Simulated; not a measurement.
# Hf2SnC: one candidate structure

Where does Hf2SnC go from the start given, structure listed in a database for this formula (P6_3/mmc, No. 194)?

Method: DFT r2SCAN, scalar-relativistic, plane waves, PAW.

1 further run of the same task is left out (it didn't finish).

### 1 Starting point

Symmetry: P6_3/mmc, No. 194, hexagonal system. Conventional cell: a = 3.327 Å, b = 3.327 Å, c = 14.416 Å, α = 90.00°, β = 90.00°, γ = 120.00°. Hf (site symmetry 3m) has 3 C at 2.27 Å in its first shell of neighbours. Sn (site symmetry -6m2) is surrounded by 6 Hf at 3.06 Å and 6 Sn at 3.33 Å. C (site symmetry -3m) has 6 Hf at 2.27 Å in its first shell of neighbours.

Coordinates:

```cif
data_structure
_symmetry_space_group_name_H-M 'P 1'
_symmetry_Int_Tables_number 1
_cell_length_a 3.3268
_cell_length_b 3.3268
_cell_length_c 14.4163
_cell_angle_alpha 90.000
_cell_angle_beta 90.000
_cell_angle_gamma 120.000
_cell_volume 138.18
loop_
_atom_site_label
_atom_site_type_symbol
_atom_site_fract_x
_atom_site_fract_y
_atom_site_fract_z
_atom_site_occupancy
Hf1 Hf 0.33333 0.66667 0.08439 1
Hf2 Hf 0.66667 0.33333 0.58439 1
Hf3 Hf 0.66667 0.33333 0.91561 1
Hf4 Hf 0.33333 0.66667 0.41561 1
Sn1 Sn 0.33333 0.66667 0.75000 1
Sn2 Sn 0.66667 0.33333 0.25000 1
C1 C 0.00000 0.00000 0.00000 1
C2 C 0.00000 0.00000 0.50000 1
```

### 2 Quick check of gap, pressure and forces

Contents of input.yaml:

```yaml
crystal:
  lattice:
    - [3.3267918323, 0.0, 0.0]
    - [-1.6633959161, 2.8810862398, 0.0]
    - [0.0, 0.0, 14.41627952]
  atoms:
    - { symbol: Hf, position: [0.33333333, 0.66666667, 0.08438765] }
    - { symbol: Hf, position: [0.66666667, 0.33333333, 0.58438765] }
    - { symbol: Hf, position: [0.66666667, 0.33333333, 0.91561235] }
    - { symbol: Hf, position: [0.33333333, 0.66666667, 0.41561235] }
    - { symbol: Sn, position: [0.33333333, 0.66666667, 0.75] }
    - { symbol: Sn, position: [0.66666667, 0.33333333, 0.25] }
    - { symbol: C, position: [0.0, 0.0, 0.0] }
    - { symbol: C, position: [0.0, 0.0, 0.5] }
basis:
  ecutwfc: 500
kpoints:
  mp_grid: { grid: [6, 6, 2] }
hamiltonian:
  xc: r2scan
scf:
  occupations: { method: gaussian, width: 0.1 }
  lower_state_search: "off"
output:
  forces: true
  stress: true
  eigenvalues: true
```

On the command line:

```sh
dft run input.yaml --threads 1 --pin off --max-ram 2560MiB --backend cpu --events-out ev --progress --plain --runs-dir out
```

The log of the run, cut to the lines that bear on the results:

```text
[...]
SCF converged after 9 iterations
Free energy (F): -75519.389049 eV
[...]
E sigma→0 (E₀):  -75519.373725 eV
Entropy (-TS):   -0.030648 eV (-3.831 meV/atom)
Fermi energy:    18.573055 eV
[...]
--- Forces (eV/Å), atoms counted from 1 ---
  atom   1  Hf    -0.00000000    -0.00000000     0.05395622
  atom   2  Hf     0.00000000     0.00000000     0.05395622
  atom   3  Hf     0.00000000     0.00000000    -0.05395622
  atom   4  Hf    -0.00000000    -0.00000000    -0.05395622
  atom   5  Sn    -0.00000000    -0.00000000     0.00000000
  atom   6  Sn     0.00000000     0.00000000     0.00000000
  atom   7  C      0.00000000    -0.00000000     0.00000000
  atom   8  C      0.00000000    -0.00000000     0.00000000
[...]
--- Stress (GPa, compression-positive) ---
        1.829509       0.000000       0.000000
        0.000000       1.829509       0.000000
        0.000000       0.000000      -1.107042
  P = ⅓ Tr σ = 0.8507 GPa (8.507 kbar)
--- Band table (eV; the first three rows and the last of 14) ---
[...]
```

It took 21 s on 1 thread of Arm Neoverse V2, shared host; peak memory 0.76 GiB.

The probe gives pressure 0.9 GPa, largest force 0.05 eV/Å, gap on this mesh none (metal). By this gap the next run takes a mesh of 12×12×4.

(Part 1 of 2 ends here.)
